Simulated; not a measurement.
# Cs2InHgBr6: one candidate structure, part 2 of 4

Where does Cs2InHgBr6 go from the start given, structure listed in a database for this formula (Fm-3m, No. 225)?

DFT PBEsol, scalar-relativistic, plane waves, PAW. Earlier steps stand in the parts before.

**3. Full relaxation**

The input, input.yaml:

```yaml
crystal:
  lattice:
    - [0.0, 5.719802, 5.719802]
    - [5.719802, 0.0, 5.719802]
    - [5.719802, 5.719802, 0.0]
  atoms:
    - { symbol: Cs, position: [0.75, 0.75, 0.75] }
    - { symbol: Cs, position: [0.25, 0.25, 0.25] }
    - { symbol: In, position: [0.0, 0.0, 0.0] }
    - { symbol: Hg, position: [0.5, 0.5, 0.5] }
    - { symbol: Br, position: [0.758283, 0.241717, 0.241717] }
    - { symbol: Br, position: [0.241717, 0.241717, 0.758283] }
    - { symbol: Br, position: [0.241717, 0.758283, 0.758283] }
    - { symbol: Br, position: [0.241717, 0.758283, 0.241717] }
    - { symbol: Br, position: [0.758283, 0.241717, 0.758283] }
    - { symbol: Br, position: [0.758283, 0.758283, 0.241717] }
basis:
  ecutwfc: 420
kpoints:
  mp_grid: { grid: [6, 6, 6] }
hamiltonian:
  xc: pbesol
scf:
  occupations: { method: gaussian, width: 0.1 }
output:
  forces: true
  stress: true
  eigenvalues: true
relax:
  adjacent_minimum: "off"
  f_tol: 0.01
  max_steps: 80
  cell: { stress_tol: 0.05 }
```

Launch:

```bash
> dft run input.yaml --threads 1 --pin off --max-ram 2560MiB --backend cpu --events-out ev --progress --plain --runs-dir out
```

The program printed:

```text
Warning: RAYON_NUM_THREADS=1 ignored (pool sized by the plan → 1); use --threads N
Engine: dft, aarch64-unknown-linux-gnu
Pseudopotentials: kind: paw
Pseudopotential: Cs, paw, valence charge 9, recommended cutoff 420 eV (normal), Cs.paw
Pseudopotential: In, paw, valence charge 13, recommended cutoff 420 eV (normal), In.paw
Pseudopotential: Hg, paw, valence charge 20, recommended cutoff 420 eV (normal), Hg.paw
Pseudopotential: Br, paw, valence charge 7, recommended cutoff 420 eV (normal), Br.paw
Functional definition: PBEsol
  exchange = pbesol_x
  correlation = pbesol_c
Crystal: 10 atoms, lattice volume = 374.260 Å³
Basis set: ecut = 420 eV, 7391 PW (Γ), exchange–correlation on 120×120×120 points (8 copies of the dense FFT grid, shifted against one another)
Bands: 57, of which v1, the nominal top of the filled ones, is band 47 counted from 1 (46 counted from 0)
Symmetry: 48 space group operations
Space group: Fm-3m (ITA 225), of the structure as read, at distance tolerance 7.2e-5 Å
k-points: 16 of 216
Non-local potential: Cs, projectors of the file, l = 0: 3, l = 1: 2, l = 2: 2, l = 3: 2
Non-local potential: In, projectors of the file, l = 0: 2, l = 1: 2, l = 2: 2, l = 3: 2
Non-local potential: Hg, projectors of the file, l = 0: 3, l = 1: 2, l = 2: 2, l = 3: 1
Non-local potential: Br, projectors of the file, l = 0: 2, l = 1: 2, l = 2: 2
PAW form: soft (Blöchl's): semilocal exchange-correlation on the pseudo side does not see the compensation charge
PAW frozen core: Cs, regenerated for the run's functional, and the local potential with it (the file was generated under x = pbe(κ = 0.804, μ = 0.2195149727645171), c = pbe(β = 0.06672455060314922))
PAW frozen core: In, regenerated for the run's functional, and the local potential with it (the file was generated under x = pbe(κ = 0.804, μ = 0.2195149727645171), c = pbe(β = 0.06672455060314922))
PAW frozen core: Hg, regenerated for the run's functional, and the local potential with it (the file was generated under x = pbe(κ = 0.804, μ = 0.2195149727645171), c = pbe(β = 0.06672455060314922))
PAW frozen core: Br, regenerated for the run's functional, and the local potential with it (the file was generated under x = pbe(κ = 0.804, μ = 0.2195149727645171), c = pbe(β = 0.06672455060314922))
PAW one-centre angular grid: Cs, 194 points (default); XC on 64 Gauss nodes
PAW one-centre angular grid: In, 590 points (default); XC on 64 Gauss nodes
PAW one-centre angular grid: Hg, 590 points (default); XC on 64 Gauss nodes
PAW one-centre angular grid: Br, 110 points (default); XC on 64 Gauss nodes
Initial density: superposition of atomic densities (neutral atoms: chi_scale 0, normalization atom), corrected by the library's trained network
Initial wavefunctions: pseudopotential atomic-orbital guess
Functional: x = pbesol(κ = 0.804, μ = 0.12345679012345678), c = pbesol(β = 0.046)
SCF iter   1: F=—  HF=-46795.135240 eV  |F-HF|=—  |Δ(HF+E_count)|=         —  Δρ=2.38e-3  dr2=3.17e-2  ethr=1.77e-3  ⟨swp⟩=10.8  Hψ=4583  notcnv=0  defer=19
preconditioner: auto → LDOS  [metal: Δε(μ)=0.088 eV  Ē_g=11.507 eV  σ=0.100 eV  W_gap=0.41  n_scr=58 (ndim 8)  ℏωp=17.3 eV  f_vac=0.049  D(μ)=2.08/eV (n_scr^D=8)  β→1.0]
SCF iter   2: F=—  HF=-46795.133782 eV  |F-HF|=—  |Δ(HF+E_count)|=   1.46e-3  Δρ=1.05e-3  dr2=5.17e-3  ethr=3.41e-5  ⟨swp⟩=2.8  Hψ=1819  notcnv=0  defer=22
SCF iter   3: F=—  HF=-46795.132469 eV  |F-HF|=—  |Δ(HF+E_count)|=   1.31e-3  Δρ=5.93e-4  dr2=1.09e-3  ethr=5.56e-6  ⟨swp⟩=2.0  Hψ=1583  notcnv=0  defer=22
SCF iter   4: F=—  HF=-46795.132044 eV  |F-HF|=—  |Δ(HF+E_count)|=   4.25e-4  Δρ=1.18e-4  dr2=7.03e-5  ethr=1.18e-6  ⟨swp⟩=2.2  Hψ=1569  notcnv=0  defer=22
SCF iter   5: F=—  HF=-46795.131948 eV  |F-HF|=—  |Δ(HF+E_count)|=   9.60e-5  Δρ=4.80e-5  dr2=1.20e-5  ethr=7.56e-8  ⟨swp⟩=2.2  Hψ=1404  notcnv=0  defer=22
SCF iter   6: F=—  HF=-46795.131945 eV  |F-HF|=—  |Δ(HF+E_count)|=   2.84e-6  Δρ=1.80e-5  dr2=1.95e-6  ethr=1.29e-8  ⟨swp⟩=2.0  Hψ=1566  notcnv=0  defer=22
SCF iter   7: F=—  HF=-46795.131944 eV  |F-HF|=—  |Δ(HF+E_count)|=   5.86e-7  Δρ=6.00e-6  dr2=2.45e-7  ethr=2.09e-9  ⟨swp⟩=2.2  Hψ=1438  notcnv=0  defer=22
SCF iter   8: F=-46795.131944 eV  HF=-46795.131944 eV  |F-HF|=6.09e-9  |Δ(HF+E_count)|=   6.50e-8  Δρ=1.61e-6  dr2=1.36e-8  ethr=1.08e-10  ⟨swp⟩=15.2  Hψ=4655  notcnv=0
SCF 1 converged in 8 iterations: F = -46795.131944 eV  dr2 = 1.36e-8
relax step   1: F+E_penalty+E_count = -46795.13194434 eV  Δ(F+E_penalty+E_count) = +0.000e0 eV  max|allowed force component| = 2.542e-2 eV/Å  Δτ_max = 0.0000 Å  P = -1.658 GPa  Ω = 374.260 Å³  (8 SCF iters, dr2 threshold 1.00e-7 eV, accepted)
Crystal: 10 atoms, lattice volume = 357.272 Å³
Basis set: ecut = 420 eV, 6879 PW (Γ), exchange–correlation on 120×120×120 points (8 copies of the dense FFT grid, shifted against one another)
Initial density: handed on by an earlier stage of this run
Initial wavefunctions: those handed on with the density
iter 1 solved again at ethr=1.01e-5 eV; its pass at ethr=3.10e-3 eV (dr2=9.42e-3 eV) is discarded
SCF iter   1: F=—  HF=-46795.266054 eV  |F-HF|=—  |Δ(HF+E_count)|=         —  Δρ=8.93e-4  dr2=8.94e-3  ethr=1.01e-5  ⟨swp⟩=2.5  Hψ=5007  notcnv=0
preconditioner: auto → LDOS  [metal: Δε(μ)=0.091 eV  Ē_g=11.636 eV  σ=0.100 eV  W_gap=0.42  n_scr=58 (ndim 8)  ℏωp=17.7 eV  f_vac=0.035  D(μ)=2.02/eV (n_scr^D=8)  β→1.0]
SCF iter   2: F=—  HF=-46795.263755 eV  |F-HF|=—  |Δ(HF+E_count)|=   2.30e-3  Δρ=7.49e-4  dr2=3.35e-3  ethr=9.61e-6  ⟨swp⟩=2.0  Hψ=1594  notcnv=0
SCF iter   3: F=—  HF=-46795.262408 eV  |F-HF|=—  |Δ(HF+E_count)|=   1.35e-3  Δρ=8.70e-5  dr2=1.09e-4  ethr=3.60e-6  ⟨swp⟩=2.0  Hψ=1720  notcnv=0
SCF iter   4: F=—  HF=-46795.262313 eV  |F-HF|=—  |Δ(HF+E_count)|=   9.46e-5  Δρ=4.31e-5  dr2=1.13e-5  ethr=1.17e-7  ⟨swp⟩=2.0  Hψ=1232  notcnv=0
SCF iter   5: F=—  HF=-46795.262310 eV  |F-HF|=—  |Δ(HF+E_count)|=   2.99e-6  Δρ=2.18e-5  dr2=3.94e-6  ethr=1.21e-8  ⟨swp⟩=2.0  Hψ=1497  notcnv=0
SCF iter   6: F=-46795.262309 eV  HF=-46795.262309 eV  |F-HF|=3.28e-7  |Δ(HF+E_count)|=   9.43e-7  Δρ=6.86e-6  dr2=4.00e-7  ethr=1.08e-9  ⟨swp⟩=10.8  Hψ=5186  notcnv=0
SCF 2 converged in 6 iterations: F = -46795.262309 eV  dr2 = 4.00e-7
relax step   2: F+E_penalty+E_count = -46795.26230882 eV  Δ(F+E_penalty+E_count) = -1.304e-1 eV  max|allowed force component| = 5.630e-2 eV/Å  Δτ_max = 0.0042 Å  P = -0.717 GPa  Ω = 357.272 Å³  energy of the carried Pulay correction = +1.512e-3 eV  (6 SCF iters, dr2 threshold 1.00e-6 eV, accepted)
Crystal: 10 atoms, lattice volume = 342.514 Å³
Basis set: ecut = 420 eV, 6735 PW (Γ), exchange–correlation on 120×120×120 points (8 copies of the dense FFT grid, shifted against one another)
iter 1 solved again at ethr=3.29e-5 eV; its pass at ethr=3.10e-3 eV (dr2=3.06e-2 eV) is discarded
SCF iter   1: F=—  HF=-46795.301037 eV  |F-HF|=—  |Δ(HF+E_count)|=         —  Δρ=1.61e-3  dr2=3.08e-2  ethr=3.29e-5  ⟨swp⟩=2.5  Hψ=4884  notcnv=0
preconditioner: auto → Kerker (q_TF=auto, 2.195 Å⁻¹)  [metal: Δε(μ)=0.114 eV  Ē_g=11.743 eV  σ=0.100 eV  W_gap=0.47  n_scr=58 (ndim 8)  ℏωp=18.1 eV  f_vac=0.031  D(μ)=1.79/eV (n_scr^D=0)]
SCF iter   2: F=—  HF=-46795.296010 eV  |F-HF|=—  |Δ(HF+E_count)|=   5.03e-3  Δρ=9.46e-4  dr2=1.35e-2  ethr=3.29e-5  ⟨swp⟩=1.2  Hψ=916  notcnv=0
SCF iter   3: F=—  HF=-46795.292628 eV  |F-HF|=—  |Δ(HF+E_count)|=   3.38e-3  Δρ=2.87e-4  dr2=1.11e-3  ethr=1.45e-5  ⟨swp⟩=2.0  Hψ=1165  notcnv=0
SCF iter   4: F=—  HF=-46795.292370 eV  |F-HF|=—  |Δ(HF+E_count)|=   2.57e-4  Δρ=1.43e-4  dr2=3.48e-4  ethr=1.19e-6  ⟨swp⟩=2.2  Hψ=1296  notcnv=0
SCF iter   5: F=—  HF=-46795.292194 eV  |F-HF|=—  |Δ(HF+E_count)|=   1.77e-4  Δρ=5.15e-5  dr2=3.37e-5  ethr=3.74e-7  ⟨swp⟩=2.1  Hψ=1379  notcnv=0
SCF iter   6: F=—  HF=-46795.292185 eV  |F-HF|=—  |Δ(HF+E_count)|=   9.24e-6  Δρ=1.73e-5  dr2=4.22e-6  ethr=3.62e-8  ⟨swp⟩=2.0  Hψ=1482  notcnv=0
SCF iter   7: F=-46795.292185 eV  HF=-46795.292185 eV  |F-HF|=1.31e-7  |Δ(HF+E_count)|=   7.19e-8  Δρ=6.08e-6  dr2=2.67e-7  ethr=1.08e-9  ⟨swp⟩=11.2  Hψ=4816  notcnv=0
SCF 3 converged in 7 iterations: F = -46795.292185 eV  dr2 = 2.67e-7
relax step   3: F+E_penalty+E_count = -46795.29218474 eV  Δ(F+E_penalty+E_count) = -2.988e-2 eV  max|allowed force component| = 3.647e-2 eV/Å  Δτ_max = 0.0339 Å  P = +0.215 GPa  Ω = 342.514 Å³  energy of the carried Pulay correction = +2.884e-3 eV  (7 SCF iters, dr2 threshold 1.00e-6 eV, accepted)
Crystal: 10 atoms, lattice volume = 346.010 Å³
iter 1 solved again at ethr=3.16e-6 eV; its pass at ethr=3.10e-3 eV (dr2=2.94e-3 eV) is discarded
SCF iter   1: F=—  HF=-46795.295732 eV  |F-HF|=—  |Δ(HF+E_count)|=         —  Δρ=4.92e-4  dr2=2.95e-3  ethr=3.16e-6  ⟨swp⟩=3.0  Hψ=4474  notcnv=0
preconditioner: auto → LDOS  [insulator: Δε(μ)=0.113 eV  Ē_g=11.730 eV  σ=0.100 eV  W_gap=0.50  n_scr=58 (ndim 8)  ℏωp=18.0 eV  f_vac=0.032  D(μ)=1.90/eV (n_scr^D=8)  ε∞_Penn≈3.3  β→1.0]
SCF iter   2: F=—  HF=-46795.295117 eV  |F-HF|=—  |Δ(HF+E_count)|=   6.14e-4  Δρ=3.21e-4  dr2=4.88e-4  ethr=3.16e-6  ⟨swp⟩=2.0  Hψ=1467  notcnv=0
SCF iter   3: F=—  HF=-46795.294983 eV  |F-HF|=—  |Δ(HF+E_count)|=   1.34e-4  Δρ=1.14e-4  dr2=1.57e-4  ethr=5.25e-7  ⟨swp⟩=2.0  Hψ=1562  notcnv=0
SCF iter   4: F=—  HF=-46795.294955 eV  |F-HF|=—  |Δ(HF+E_count)|=   2.89e-5  Δρ=5.48e-5  dr2=2.84e-5  ethr=1.68e-7  ⟨swp⟩=2.0  Hψ=1148  notcnv=0
SCF iter   5: F=—  HF=-46795.294873 eV  |F-HF|=—  |Δ(HF+E_count)|=   8.17e-5  Δρ=1.62e-5  dr2=2.45e-6  ethr=3.05e-8  ⟨swp⟩=2.1  Hψ=1512  notcnv=0
SCF iter   6: F=-46795.294872 eV  HF=-46795.294872 eV  |F-HF|=2.70e-8  |Δ(HF+E_count)|=   5.71e-7  Δρ=2.93e-6  dr2=4.44e-8  ethr=1.24e-10  ⟨swp⟩=8.4  Hψ=5417  notcnv=0
SCF 4 converged in 6 iterations: F = -46795.294872 eV  dr2 = 4.44e-8
relax step   4: F+E_penalty+E_count = -46795.29487223 eV  Δ(F+E_penalty+E_count) = -2.687e-3 eV  max|allowed force component| = 5.195e-3 eV/Å  Δτ_max = 0.0110 Å  P = -0.024 GPa  Ω = 346.010 Å³  energy of the carried Pulay correction = +2.554e-3 eV  (6 SCF iters, dr2 threshold 1.15e-7 eV, accepted)
Basis set: ecut = 420 eV, 6735 PW (Γ), exchange–correlation on 108×108×108 points (8 copies of the dense FFT grid, shifted against one another)
Initial wavefunctions: pseudopotential atomic-orbital guess (no wavefunctions were taken with the density)
iter 1 solved again at ethr=1.42e-6 eV; its pass at ethr=3.10e-3 eV (dr2=1.32e-3 eV) is discarded
SCF iter   1: F=—  HF=-46795.292106 eV  |F-HF|=—  |Δ(HF+E_count)|=         —  Δρ=7.56e-5  dr2=3.23e-6  ethr=1.42e-6  ⟨swp⟩=3.1  Hψ=7250  notcnv=0
eigensolver tolerance schedule: the retry pair's looser diagonalisation over-reported the residual by 408.38 of it (diagonalisation noise at 0.23 of the residual, at the tolerance the schedule requests for it); recorded, not acted on — ethr = c·dr2/N_el stays at c = 1.0e-1
preconditioner: auto → LDOS  [insulator: Δε(μ)=0.115 eV  Ē_g=11.727 eV  σ=0.100 eV  W_gap=0.51  n_scr=58 (ndim 8)  ℏωp=18.0 eV  f_vac=0.030  D(μ)=1.89/eV (n_scr^D=8)  ε∞_Penn≈3.3  β→1.0]
SCF iter   2: F=—  HF=-46795.292024 eV  |F-HF|=—  |Δ(HF+E_count)|=   8.21e-5  Δρ=2.11e-5  dr2=1.08e-6  ethr=3.47e-9  ⟨swp⟩=3.1  Hψ=1891  notcnv=0
SCF iter   3: F=—  HF=-46795.292023 eV  |F-HF|=—  |Δ(HF+E_count)|=   4.38e-7  Δρ=7.43e-6  dr2=1.59e-7  ethr=1.16e-9  ⟨swp⟩=2.1  Hψ=1648  notcnv=0
SCF iter   4: F=—  HF=-46795.292023 eV  |F-HF|=—  |Δ(HF+E_count)|=   5.39e-8  Δρ=1.59e-6  dr2=8.80e-9  ethr=1.71e-10  ⟨swp⟩=2.2  Hψ=1568  notcnv=0
SCF iter   5: F=—  HF=-46795.292023 eV  |F-HF|=—  |Δ(HF+E_count)|=   2.17e-9  Δρ=7.16e-7  dr2=2.27e-9  ethr=9.46e-12  ⟨swp⟩=2.0  Hψ=1561  notcnv=0
SCF iter   6: F=-46795.292023 eV  HF=-46795.292023 eV  |F-HF|=6.55e-11  |Δ(HF+E_count)|=  7.79e-10  Δρ=1.59e-7  dr2=9.61e-11  ethr=1.00e-12  ⟨swp⟩=8.8  Hψ=5143  notcnv=0
SCF 5 converged in 6 iterations: F = -46795.292023 eV  dr2 = 9.61e-11
relax step   5: F+E_penalty+E_count = -46795.29202314 eV  Δ(F+E_penalty+E_count) = +2.849e-3 eV  max|allowed force component| = 5.585e-3 eV/Å  Δτ_max = 0.0000 Å  P = -0.021 GPa  Ω = 346.010 Å³  stress off target by 2.14e-2 GPa  SCF on the basis re-selected at this cell (its energy is not comparable with the rows above)  (6 SCF iters)
basis re-selected at this cell: Δ(F+E_penalty+E_count) = +2.849e-3 eV, ΔP = +0.003 GPa vs the last step (what re-selecting the basis moved, of the pressure what is left beyond the Pulay correction that the steps carried, after the strain that the cell walked since its last selection, with what the two solves' SCF thresholds leave and, on support functions, any second-order correction that the steps lacked; it is no measure of the basis error at this ecutwfc). The dense FFT grid was sized anew with the basis: this SCF ran on 54×54×54 points, the steps before it on 60×60×60, so part of this shift can come from that change (see relax.cell in the input reference). This SCF's stress stands 2.14e-2 GPa from its target on what of the cell is left free (relax.cell.stress_tol is 5.00e-2 GPa) and its largest allowed force component is 5.58e-3 eV/Å (relax.f_tol is 1.00e-2 eV/Å): within both
SCF converged after 6 iterations
Free energy (F): -46795.292023 eV
Harris-Foulkes:  -46795.292023 eV  (|F-HF|=6.55e-11)
Internal energy: -46795.282591 eV  (E = F + TS)
E sigma→0 (E₀):  -46795.287307 eV
Entropy (-TS):   -0.009432 eV (-0.943 meV/atom)
Fermi energy:    5.039094 eV
--- Per-component energies (eV) ---
  E_band       = -831.004009
  E_kinetic    = 1931.341610
  E_local      = -7804.944821  (includes V_loc(G=0)·N_el)
  E_nonlocal   = 933.706467
  E_hartree    = 3103.938702
  E_xc         = -2345.707753
  E_vxc        = -1235.416425  (∫ρ·V_xc dr)
  E_paw        = -37071.608468  (= ΣΔE_a)
  E_vpaw       = -863.568648  (= ΣTr[D̂ρ^β])
  E_aug_tail   = 0.000971  (compensation charges beyond the density's cutoff)
  E_ewald      = -5543.415794
  E_core_change = 1.406496  (= ΣΔE_core)
  E_smearing   = -0.009432  (= −TS)
  E_closure    = 0.000000  (closes the sum)
  Σ components = -46795.292023   (vs F -46795.292023, Δ=0.00e0)
--- Forces (eV/Å), atoms counted from 1 ---
  atom   1  Cs    -0.00000000    -0.00000000    -0.00000000
  atom   2  Cs     0.00000000     0.00000000     0.00000000
  atom   3  In    -0.00000000     0.00000000     0.00000000
  atom   4  Hg     0.00000000    -0.00000000     0.00000000
  atom   5  Br     0.00558490     0.00000000     0.00000000
  atom   6  Br     0.00000000    -0.00000000     0.00558490
  atom   7  Br    -0.00558490    -0.00000000    -0.00000000
  atom   8  Br    -0.00000000     0.00558490    -0.00000000
  atom   9  Br     0.00000000    -0.00558490     0.00000000
  atom  10  Br    -0.00000000    -0.00000000    -0.00558490
  max |Σ_I F_I| component: 5.49e-18 eV/Å
--- Stress (GPa, compression-positive) ---
       -0.021391      -0.000000      -0.000000
       -0.000000      -0.021391      -0.000000
       -0.000000      -0.000000      -0.021391
  P = ⅓ Tr σ = -0.0214 GPa (-0.214 kbar)
--- Band table (eV; the first three rows and the last of 16) ---
  k-point 0: bands = ["-109.5270", "-57.9440", "-57.9440", "-57.9440", "-16.3099", "-16.3023", "-10.3796", "-10.3796", "-10.3055", "-9.8544", "-9.8544", "-9.8544", "-9.6712", "-9.6712", "-9.6712", "-9.0596", "-9.0596", "-3.2172", "-3.2172", "-3.2172", "-3.1364", "-3.1364", "-3.1364", "-2.3689", "-1.7461", "-1.7461", "-1.4726", "-1.4726", "-1.4726", "0.4053", "0.4053", "0.4053", "1.8336", "1.8336", "1.8336", "2.3436", "2.5450", "2.5450", "2.5450", "2.8071", "2.8071", "2.8071", "3.1974", "3.1974", "3.1974", "3.2432", "3.2432", "7.9515", "7.9515", "7.9515", "8.0549", "8.6771", "8.8069", "8.8069", "9.5175", "9.8034", "9.8034"]
  k-point 1: bands = ["-109.5270", "-57.9440", "-57.9440", "-57.9440", "-16.3093", "-16.3027", "-10.3825", "-10.3825", "-10.2826", "-9.8871", "-9.8484", "-9.8484", "-9.6712", "-9.6712", "-9.6712", "-9.0637", "-9.0637", "-3.2056", "-3.2056", "-3.1892", "-3.1352", "-3.1352", "-3.1213", "-2.2481", "-1.7783", "-1.7783", "-1.4769", "-1.4733", "-1.4733", "0.0726", "0.5610", "0.5610", "1.7814", "1.8478", "1.8478", "2.1665", "2.4862", "2.4862", "2.5824", "2.7944", "2.7944", "2.9798", "2.9798", "3.1492", "3.1692", "3.1692", "3.2845", "7.3616", "8.3022", "8.3213", "8.3213", "8.9833", "8.9833", "8.9981", "9.6946", "9.9626", "9.9626"]
  k-point 2: bands = ["-109.5270", "-57.9440", "-57.9440", "-57.9440", "-16.3077", "-16.3039", "-10.3883", "-10.3883", "-10.2207", "-9.9685", "-9.8365", "-9.8365", "-9.6711", "-9.6711", "-9.6711", "-9.0722", "-9.0722", "-3.1780", "-3.1780", "-3.1368", "-3.1368", "-3.1294", "-3.0927", "-1.9144", "-1.8374", "-1.8374", "-1.4865", "-1.4747", "-1.4747", "-0.5660", "0.9816", "0.9816", "1.6748", "1.8729", "1.8729", "1.9335", "2.3114", "2.3114", "2.3876", "2.3876", "2.6860", "2.8735", "2.8735", "3.0244", "3.0672", "3.0672", "4.1861", "6.3664", "8.8663", "9.1756", "9.1756", "9.3474", "9.3982", "9.3982", "10.1891", "10.4030", "10.4030"]
  k-point 15: bands = ["-109.5270", "-57.9440", "-57.9440", "-57.9440", "-16.3061", "-16.3049", "-10.4464", "-10.3841", "-10.1528", "-9.8919", "-9.8625", "-9.8606", "-9.6711", "-9.6711", "-9.6711", "-9.1535", "-9.0658", "-3.1369", "-3.1343", "-3.1169", "-3.1086", "-3.1002", "-3.0873", "-2.2951", "-1.8084", "-1.4910", "-1.4815", "-1.4766", "-0.8204", "-0.4686", "0.5540", "0.6640", "1.3919", "1.5620", "1.7154", "2.1300", "2.1690", "2.2002", "2.2509", "2.4141", "2.5461", "2.5965", "2.6629", "2.7749", "2.9949", "3.0537", "5.8165", "6.6275", "9.1016", "9.5257", "9.8552", "9.9873", "10.2418", "10.2579", "10.3488", "10.5055", "10.5232"]
--- Relaxed structure (4 steps of the walk, 4 accepted, 1 SCFs on fresh bases) ---
  F+E_penalty+E_count = -46795.29202314 eV   max|allowed force component| = 5.585e-3 eV/Å   (the final SCF, on the basis selected at the relaxed cell)
  cell:  # Å, volume = 346.0105 Å³
    - [1.0190744065791182e-33, 5.5721108158633985, 5.5721108158633985]
    - [5.5721108158633985, 6.2418307402970984e-34, 5.5721108158633985]
    - [5.5721108158633985, 5.5721108158633985, 3.1846075205597446e-34]
  atoms:
    - { symbol: Cs, position: [0.7499999999999999, 0.7499999999999999, 0.7499999999999999] }
    - { symbol: Cs, position: [0.24999999999999997, 0.24999999999999997, 0.24999999999999997] }
    - { symbol: In, position: [1.9713449161088521e-19, 4.094331748841463e-19, -3.1844802490989137e-19] }
    - { symbol: Hg, position: [0.49999999999999994, 0.49999999999999994, 0.49999999999999994] }
    - { symbol: Br, position: [0.7559164664288097, 0.24408353357119017, 0.24408353357119023] }
    - { symbol: Br, position: [0.24408353357119017, 0.24408353357119017, 0.7559164664288097] }
    - { symbol: Br, position: [0.24408353357119017, 0.7559164664288097, 0.7559164664288096] }
    - { symbol: Br, position: [0.24408353357119017, 0.7559164664288097, 0.24408353357119023] }
    - { symbol: Br, position: [0.7559164664288097, 0.24408353357119017, 0.7559164664288096] }
    - { symbol: Br, position: [0.7559164664288097, 0.7559164664288097, 0.24408353357119017] }
```

Run time: 2.5 min. Hardware: 1 thread of Arm Neoverse V1, shared host; peak memory 0.79 GiB.

The steps of the relaxation:

```
step  energy from step 1 (eV/cell)  largest force component (eV/Å)  pressure (GPa)  volume (Å³)
   1                        0.0000                          0.0254           -1.66       374.26
   2                       -0.1304                          0.0563           -0.72       357.27
   3                       -0.1602                          0.0365            0.21       342.51
   4                       -0.1629                          0.0052           -0.02       346.01
   5                       -0.1601                          0.0056           -0.02       346.01
```

Step 1 is the start. Step 5 repeats the geometry before it on a plane-wave basis chosen anew for that cell, so its energy need not be comparable with the rows above.

Lengths and angles in the start's conventional setting:

|  | before | after | change |
| --- | --- | --- | --- |
| a (Å) | 11.440 | 11.144 | -2.6 % |
| b (Å) | 11.440 | 11.144 | -2.6 % |
| c (Å) | 11.440 | 11.144 | -2.6 % |
| volume (Å³/atom) | 37.43 | 34.60 | -7.5 % |
| shortest distance (Å) | 2.765 | 2.720 | -1.6 % |
| space group (0.01 Å) | Fm-3m | Fm-3m | same |

Forces and stress were held to the start's 48 operations: a distortion of lower symmetry was not tested.

**4. A run with other settings**

input.yaml, as its differences from that of step 3:

```diff
@@ -19,3 +19,3 @@
 kpoints:
-  mp_grid: { grid: [6, 6, 6] }
+  mp_grid: { grid: [1, 1, 1] }
 hamiltonian:
@@ -24,6 +24,7 @@
   occupations: { method: gaussian, width: 0.1 }
+  max_iter: 50
 output:
   forces: true
+  eigenvalues: true
   stress: true
-  eigenvalues: true
 relax:
```

Launch:

```bash
> dft run input.yaml --threads 1 --pin off --max-ram 2560MiB --backend cpu --events-out ev --progress --plain --runs-dir out
```

The program printed (excerpt; [...] marks lines left out):

```text
Warning: RAYON_NUM_THREADS=1 ignored (pool sized by the plan → 1); use --threads N
[...]
[... 4 set-up lines as earlier in the session ...]
[...]
    - { symbol: Br, position: [0.7706935629715723, 0.2293064370284279, 0.2293064370284279] }
    - { symbol: Br, position: [0.22930643702842787, 0.22930643702842787, 0.7706935629715723] }
    - { symbol: Br, position: [0.22930643702842812, 0.7706935629715721, 0.770693562971572] }
    - { symbol: Br, position: [0.2293064370284279, 0.7706935629715723, 0.2293064370284279] }
    - { symbol: Br, position: [0.7706935629715721, 0.22930643702842812, 0.770693562971572] }
    - { symbol: Br, position: [0.7706935629715721, 0.7706935629715721, 0.22930643702842812] }
```

Wall time 21 s (1 thread of Arm Neoverse V1, shared host); peak memory 0.54 GiB.

[end of part 2 of 4]
